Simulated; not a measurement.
Program: an electronic-structure code.

Input file:

```yaml
accuracy: low
crystal:
  lattice:
    - [6.067989, 0.0, 0.0]
    - [0.0, 5.069814, 0.0]
    - [-2.036165, 0.0, 4.970045]
  atoms:
    - { symbol: Te, position: [0.001994, 0.250541, 0.474906] }
    - { symbol: Te, position: [0.001994, 0.749459, 0.974906] }
    - { symbol: H, position: [0.620841, 0.073339, 0.494919] }
    - { symbol: H, position: [0.380809, 0.514465, 0.248069] }
    - { symbol: H, position: [0.380809, 0.485535, 0.748069] }
    - { symbol: H, position: [0.620841, 0.926661, 0.994919] }
    - { symbol: O, position: [0.66926, 0.118781, 0.339402] }
    - { symbol: O, position: [0.332124, 0.616122, 0.073642] }
    - { symbol: O, position: [0.332124, 0.383878, 0.573642] }
    - { symbol: O, position: [0.66926, 0.881219, 0.839402] }
    - { symbol: O, position: [0.111992, 0.937691, 0.325656] }
    - { symbol: O, position: [0.894906, 0.432038, 0.121146] }
    - { symbol: O, position: [0.894906, 0.567962, 0.621146] }
    - { symbol: O, position: [0.111992, 0.062309, 0.825656] }
basis:
  ecutwfc: 420.0
kpoints:
  mp_grid: { grid: [2, 2, 2] }
hamiltonian:
  xc: pbesol
scf:
  occupations: { method: fermi_dirac, width: 0.05 }
  lower_state_search: "off"
  max_iter: 82
md:
  timestep: 0.5
  n_steps: 25
  ensemble: nvt_langevin
  initial_velocities: maxwell_boltzmann
  seed: 57900
```

Command:

```bash
$ dft run input.yaml --threads 1 --pin off --max-ram 3072MiB --backend cpu --events-out ev --progress --plain --runs-dir out
```

**Question.** What does the program answer?

**Answer.** The program refused the input.

```
Error: invalid value for `md.temperature`: is required — the nvt_* ensembles, npt_langevin and the maxwell_boltzmann velocity draw need a target temperature in K
```

The PBEsol dynamics run behind this (14 atoms in its input) lasted 0.02 s of wall time on one thread of Arm Neoverse V1. The host was shared, so the time is rough. The program was a development build.
